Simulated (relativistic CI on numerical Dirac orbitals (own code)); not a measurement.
# Lr XXXII (Lr³¹⁺): levels and lines, part 2 of 2

The task is the spectrum of Lr³¹⁺: levels, purity of their labels, lifetimes and lines; further runs change one setting each.

Calculated with an in-house relativistic CI code, version 4; Dirac-Coulomb-Breit CI, KLI orbitals optimised for each configuration. The steps go on from the part before.

## (3) Slater integrals scaled by 0.9

Settings of the run:

```ini
atom Lr  Z=103  charge=31  electrons=72
nucleus A=266  rms_radius_fm=5.9465
hamiltonian dirac-coulomb  breit=on  qed=on  c_scale=1
orbitals kli  potential=per-configuration
slater_scale 0.9
correlation none
mixing on
configurations
  [Xe] 4f14 5d4
  [Xe] 4f14 5d3 5f
  [Kr] 4d10 4f14 5s2 5p5 5d5
  [Xe] 4f14 5d3 6s
  [Xe] 4f14 5d3 5g
  [Kr] 4d10 4f14 5s 5p6 5d5
  [Xe] 4f14 5d3 6p
  [Xe] 4f14 5d2 5f 6s
  [Kr] 4d10 4f14 5s 5p6 5d4 5f
  [Xe] 4f14 5d2 6s 6p
  [Xe] 4f14 5d3 6d
  [Xe] 4f14 5d2 6s2
  [Xe] 4f14 5d 5f 6s2
  [Xe] 4f14 5d 5g 6s2
  [Xe] 4f14 5d 6s2 6p
  [Kr] 4d10 4f14 5p6 5d6
  [Kr] 4d10 4f14 5p5 5d7
end
```

From the record:

```text
status: converged
levels [i, E_cm, J2, conf, term, w_term, w_jj]:
  - [0, 0, 0, "5s2 5p6 5d4", "3P", 0.6069, 0.9919]
  - [1, 165533.72, 2, "5s2 5p6 5d4", "5D", 0.5581, 0.9931]
  - [2, 193736.39, 8, "5s2 5p6 5d4", "3F", 0.2775, 0.9922]
  - [3, 198907.6, 4, "5s2 5p6 5d4", "5D", 0.2926, 0.967]
  - [4, 205625.53, 6, "5s2 5p6 5d4", "3F", 0.308, 0.9758]
  - [5, 350159.22, 0, "5s2 5p6 5d4", "5D", 0.6713, 0.9883]
  - [6, 350488.69, 4, "5s2 5p6 5d4", "5D", 0.566, 0.974]
  - [7, 358639.02, 8, "5s2 5p6 5d4", "3H", 0.4024, 0.9899]
  - [8, 360975.55, 6, "5s2 5p6 5d4", "5D", 0.4855, 0.9678]
  - [9, 371427.31, 10, "5s2 5p6 5d4", "3H", 0.6613, 0.9989]
  - [10, 379562.99, 2, "5s2 5p6 5d4", "3D", 0.4401, 0.9795]
  - [11, 379677.45, 12, "5s2 5p6 5d4", "1I", 0.5471, 0.9966]
  - "... 188 more rows left out ..."
n_levels_all: 2221
total_energy [Ha]: -37201.089352
configurations [conf, odd, states, E_av_cm, breit_Ha, qed_Ha, corr_Ha]:
  - ["5s2 5p6 5d4", 0, 210, 465193, 57.16, 41.21, "-"]
  - ["5s2 5p6 5d3 5f", 1, 1680, 1.95486e+06, 57.13, 41.21, "-"]
  - ["5s2 5p5 5d5", 1, 1512, 2.09415e+06, 57.12, 41.2, "-"]
  - ["5s2 5p6 5d3 6s", 0, 240, 2.16618e+06, 57.16, 41.23, "-"]
  - ["5s2 5p6 5d3 5g", 0, 2160, 3.31039e+06, 57.13, 41.21, "-"]
  - ["5s 5p6 5d5", 0, 504, 3.6223e+06, 57.12, 41.15, "-"]
  - ["5s2 5p6 5d3 6p", 1, 720, 2.81862e+06, 57.16, 41.21, "-"]
  - ["5s2 5p6 5d2 5f 6s", 1, 1260, 3.66631e+06, 57.14, 41.23, "-"]
  - ["5s 5p6 5d4 5f", 1, 5880, 5.10325e+06, 57.1, 41.15, "-"]
  - ["5s2 5p6 5d2 6s 6p", 1, 540, 4.53251e+06, 57.16, 41.24, "-"]
  - ["5s2 5p6 5d3 6d", 0, 1200, 3.55587e+06, 57.14, 41.21, "-"]
  - ["5s2 5p6 5d2 6s2", 0, 45, 3.89893e+06, 57.16, 41.25, "-"]
  - ["5s2 5p6 5d 5f 6s2", 1, 140, 5.4095e+06, 57.14, 41.25, "-"]
  - ["5s2 5p6 5d 5g 6s2", 0, 180, 6.76155e+06, 57.13, 41.25, "-"]
  - "... 3 more rows left out ..."
ionisation_energy [eV]: 983.957
```

Wall time 2.1 s (1 thread of Arm Neoverse V2, shared host).

How the levels moved (cm⁻¹, from the main run's lowest level):

```csv
level,main run,shift
5d4 [5d3/2^3 5d5/2] J=1,163348,+2186.0
5d4 [5d3/2^3 5d5/2] J=4,194671,-935.0
5d4 [5d3/2^3 5d5/2] J=2,199781,-873.3
5d4 [5d3/2^3 5d5/2] J=3,207450,-1824.8
5d4 [5d3/2^2 5d5/2^2] J=0,347928,+2231.4
5d4 [5d3/2^2 5d5/2^2] J=2,348801,+1687.5
5d4 [5d3/2^2 5d5/2^2] J=4,357256,+1382.5
5d4 [5d3/2^2 5d5/2^2] J=3,359801,+1174.7
5d4 [5d3/2^2 5d5/2^2] J=5,371611,-183.5
5d4 [5d3/2^2 5d5/2^2] J=1,380194,-631.1
5d4 [5d3/2^2 5d5/2^2] J=6,380753,-1076.0
5d4 [5d3/2^2 5d5/2^2] J=3 (ii),388344,-1869.9
```

## (4) Without configuration mixing

Settings: those of step 3 with these lines changed.

```diff
@@ -4,5 +4,5 @@
 orbitals kli  potential=per-configuration
-slater_scale 0.9
+slater_scale 1
 correlation none
-mixing on
+mixing off
 configurations
```

From the record:

```text
status: converged
levels [i, E_cm, J2, conf, term, w_term, w_jj]:
  - [0, 0, 0, "5s2 5p6 5d4", "3P", 0.6036, 0.9905]
  - [1, 162870.54, 2, "5s2 5p6 5d4", "5D", 0.5684, 0.9916]
  - [2, 194952.34, 8, "5s2 5p6 5d4", "3F", 0.2794, 0.9908]
  - [3, 200363.75, 4, "5s2 5p6 5d4", "5D", 0.3176, 0.9563]
  - [4, 208245.51, 6, "5s2 5p6 5d4", "3F", 0.3063, 0.9685]
  - [5, 347914.6, 0, "5s2 5p6 5d4", "5D", 0.6689, 0.9853]
  - [6, 348832, 4, "5s2 5p6 5d4", "5D", 0.5457, 0.9653]
  - [7, 357070.53, 8, "5s2 5p6 5d4", "3H", 0.4013, 0.9874]
  - [8, 360120.56, 6, "5s2 5p6 5d4", "5D", 0.4888, 0.9585]
  - [9, 371855.51, 10, "5s2 5p6 5d4", "3H", 0.6659, 0.9993]
  - [10, 380983.15, 12, "5s2 5p6 5d4", "1I", 0.5401, 0.9963]
  - [11, 381457.67, 2, "5s2 5p6 5d4", "3D", 0.4282, 0.9743]
  - [12, 389910.81, 6, "5s2 5p6 5d4", "3F", 0.4491, 0.9841]
  - [13, 393226.12, 8, "5s2 5p6 5d4", "3G", 0.5344, 0.9889]
  - [14, 395894.91, 4, "5s2 5p6 5d4", "3F", 0.3338, 0.9821]
  - [15, 425082.25, 4, "5s2 5p6 5d4", "3F", 0.5227, 0.9803]
  - "... 184 more rows left out ..."
n_levels_all: 2221
total_energy [Ha]: -37201.092446
configurations [conf, odd, states, E_av_cm, breit_Ha, qed_Ha, corr_Ha]:
  - ["5s2 5p6 5d4", 0, 210, 465873, 57.16, 41.21, "-"]
  - ["5s2 5p6 5d3 5f", 1, 1680, 1.95554e+06, 57.13, 41.21, "-"]
  - ["5s2 5p5 5d5", 1, 1512, 2.09483e+06, 57.12, 41.2, "-"]
  - ["5s2 5p6 5d3 6s", 0, 240, 2.16686e+06, 57.16, 41.23, "-"]
  - ["5s2 5p6 5d3 5g", 0, 2160, 3.31107e+06, 57.13, 41.21, "-"]
  - ["5s 5p6 5d5", 0, 504, 3.62298e+06, 57.12, 41.15, "-"]
  - ["5s2 5p6 5d3 6p", 1, 720, 2.8193e+06, 57.16, 41.21, "-"]
  - ["5s2 5p6 5d2 5f 6s", 1, 1260, 3.66699e+06, 57.14, 41.23, "-"]
  - ["5s 5p6 5d4 5f", 1, 5880, 5.10393e+06, 57.1, 41.15, "-"]
  - ["5s2 5p6 5d2 6s 6p", 1, 540, 4.53319e+06, 57.16, 41.24, "-"]
  - ["5s2 5p6 5d3 6d", 0, 1200, 3.55654e+06, 57.14, 41.21, "-"]
  - ["5s2 5p6 5d2 6s2", 0, 45, 3.89961e+06, 57.16, 41.25, "-"]
  - ["5s2 5p6 5d 5f 6s2", 1, 140, 5.41018e+06, 57.14, 41.25, "-"]
  - ["5s2 5p6 5d 5g 6s2", 0, 180, 6.76223e+06, 57.13, 41.25, "-"]
  - "... 3 more rows left out ..."
```

It took 2.1 s on 1 thread of Arm Neoverse V2, shared host.

How the levels moved (cm⁻¹, from the main run's lowest level):

```csv
level,main run,shift
5d4 [5d3/2^3 5d5/2] J=1,163348,-477.2
5d4 [5d3/2^3 5d5/2] J=4,194671,+280.9
5d4 [5d3/2^3 5d5/2] J=2,199781,+582.9
5d4 [5d3/2^3 5d5/2] J=3,207450,+795.2
5d4 [5d3/2^2 5d5/2^2] J=0,347928,-13.2
5d4 [5d3/2^2 5d5/2^2] J=2,348801,+30.8
5d4 [5d3/2^2 5d5/2^2] J=4,357256,-185.9
5d4 [5d3/2^2 5d5/2^2] J=3,359801,+319.7
5d4 [5d3/2^2 5d5/2^2] J=5,371611,+244.7
5d4 [5d3/2^2 5d5/2^2] J=1,380194,+1263.6
5d4 [5d3/2^2 5d5/2^2] J=6,380753,+229.7
5d4 [5d3/2^2 5d5/2^2] J=3 (ii),388344,+1567.1
```

## (5) One common potential

Settings: those of step 4 with these lines changed.

```diff
@@ -3,6 +3,6 @@
 hamiltonian dirac-coulomb  breit=on  qed=on  c_scale=1
-orbitals kli  potential=per-configuration
+orbitals kli  potential=mean
 slater_scale 1
 correlation none
-mixing off
+mixing on
 configurations
```

From the record:

```text
status: converged
levels [i, E_cm, J2, conf, term, w_term, w_jj]:
  - [0, 0, 0, "5s2 5p6 5d4", "3P", 0.6039, 0.9902]
  - [1, 163307.93, 2, "5s2 5p6 5d4", "5D", 0.5664, 0.9915]
  - [2, 194625.92, 8, "5s2 5p6 5d4", "3F", 0.2794, 0.9905]
  - [3, 199736.25, 4, "5s2 5p6 5d4", "5D", 0.3116, 0.9584]
  - [4, 207404.69, 6, "5s2 5p6 5d4", "3F", 0.3048, 0.9696]
  - [5, 347848.78, 0, "5s2 5p6 5d4", "5D", 0.6683, 0.9858]
  - [6, 348720.53, 4, "5s2 5p6 5d4", "5D", 0.5508, 0.9671]
  - [7, 357172.1, 8, "5s2 5p6 5d4", "3H", 0.4013, 0.9874]
  - [8, 359717.64, 6, "5s2 5p6 5d4", "5D", 0.4872, 0.9605]
  - [9, 371523, 10, "5s2 5p6 5d4", "3H", 0.6634, 0.9987]
  - [10, 380110.15, 2, "5s2 5p6 5d4", "3D", 0.4321, 0.9753]
  - [11, 380662.55, 12, "5s2 5p6 5d4", "1I", 0.5412, 0.9959]
  - [12, 388258.06, 6, "5s2 5p6 5d4", "3F", 0.4487, 0.9842]
  - [13, 391834.31, 8, "5s2 5p6 5d4", "3G", 0.5308, 0.9886]
  - [14, 394047.06, 4, "5s2 5p6 5d4", "3F", 0.3345, 0.9822]
  - [15, 423940.66, 4, "5s2 5p6 5d4", "3F", 0.52, 0.9807]
  - "... 184 more rows left out ..."
n_levels_all: 2221
total_energy [Ha]: -37201.096385
configurations [conf, odd, states, E_av_cm, breit_Ha, qed_Ha, corr_Ha]:
  - ["5s2 5p6 5d4", 0, 210, 467579, 57.16, 41.21, "-"]
  - ["5s2 5p6 5d3 5f", 1, 1680, 1.95599e+06, 57.13, 41.21, "-"]
  - ["5s2 5p5 5d5", 1, 1512, 2.09534e+06, 57.12, 41.2, "-"]
  - ["5s2 5p6 5d3 6s", 0, 240, 2.16663e+06, 57.15, 41.23, "-"]
  - ["5s2 5p6 5d3 5g", 0, 2160, 3.30999e+06, 57.12, 41.21, "-"]
  - ["5s 5p6 5d5", 0, 504, 3.62298e+06, 57.11, 41.15, "-"]
  - ["5s2 5p6 5d3 6p", 1, 720, 2.81926e+06, 57.15, 41.21, "-"]
  - ["5s2 5p6 5d2 5f 6s", 1, 1260, 3.66591e+06, 57.12, 41.23, "-"]
  - ["5s 5p6 5d4 5f", 1, 5880, 5.10297e+06, 57.09, 41.15, "-"]
  - ["5s2 5p6 5d2 6s 6p", 1, 540, 4.53376e+06, 57.14, 41.23, "-"]
  - ["5s2 5p6 5d3 6d", 0, 1200, 3.55698e+06, 57.13, 41.21, "-"]
  - ["5s2 5p6 5d2 6s2", 0, 45, 3.89972e+06, 57.14, 41.25, "-"]
  - ["5s2 5p6 5d 5f 6s2", 1, 140, 5.40989e+06, 57.11, 41.25, "-"]
  - ["5s2 5p6 5d 5g 6s2", 0, 180, 6.76302e+06, 57.09, 41.25, "-"]
  - "... 3 more rows left out ..."
```

Wall time 1.2 s (1 thread of Arm Neoverse V2, shared host).

How the levels moved (cm⁻¹, from the main run's lowest level):

```csv
level,main run,shift
5d4 [5d3/2^3 5d5/2] J=1,163348,-39.8
5d4 [5d3/2^3 5d5/2] J=4,194671,-45.5
5d4 [5d3/2^3 5d5/2] J=2,199781,-44.6
5d4 [5d3/2^3 5d5/2] J=3,207450,-45.6
5d4 [5d3/2^2 5d5/2^2] J=0,347928,-79.0
5d4 [5d3/2^2 5d5/2^2] J=2,348801,-80.7
5d4 [5d3/2^2 5d5/2^2] J=4,357256,-84.4
5d4 [5d3/2^2 5d5/2^2] J=3,359801,-83.3
5d4 [5d3/2^2 5d5/2^2] J=5,371611,-87.8
5d4 [5d3/2^2 5d5/2^2] J=1,380194,-83.9
5d4 [5d3/2^2 5d5/2^2] J=6,380753,-90.9
5d4 [5d3/2^2 5d5/2^2] J=3 (ii),388344,-85.6
```

## (6) The runs side by side

What follows sums up all 2 parts.

| run | time | mean size of shift, levels followed (cm⁻¹) | lowest level | ionisation energy (eV) |
| --- | --- | --- | --- | --- |
| main run | 2.1 s | 0 | 5d4 [5d3/2^4] J=0 | 984.06 |
| Slater integrals scaled by 0.9 | 2.1 s | 1338 | 5d4 [5d3/2^4] J=0 | 983.96 |
| without configuration mixing | 2.1 s | 499 | 5d4 [5d3/2^4] J=0 | - |
| one common potential | 1.2 s | 70.9 | 5d4 [5d3/2^4] J=0 | - |

The tabulated theoretical ionisation energy (NIST) is 985 eV.

## (7) Results

```
                                                                         quantity                                       value
                                                                     lowest level                           5d4 [5d3/2^4] J=0
                                                                 first excitation        5d4 [5d3/2^3 5d5/2] J=1, 163348 cm⁻¹
                                                 lowest level of the other parity     5p5 5d5 [5p3/2^3 5d5/2] J=4°, 155.54 eV
                                                              levels in the model                                        2221
fastest E1 line (by rate) to the lowest level among the lowest 200 of 2221 levels  5.770 nm, from 5d3 5f [5d3/2^3 5f5/2] J=1°
                                                                ionisation energy                                   984.06 eV
                                  ionisation energy, tabulated theoretical (NIST)                                      985 eV
```

In words: The lowest level is 5d4 [5d3/2^4] J=0, 60 % pure in LS and 99 % in jj coupling; over the low levels the means are 47 and 98 %, so jj coupling describes them better. The ionisation energy agrees with the tabulated theoretical value within its uncertainty of 4 eV. The largest mover is «Slater integrals scaled by 0.9» (1338 cm⁻¹ on average). NIST names this ground level 5D0; the leading computed term differs because terms mix. Lifetimes count radiative decay inside the model alone.
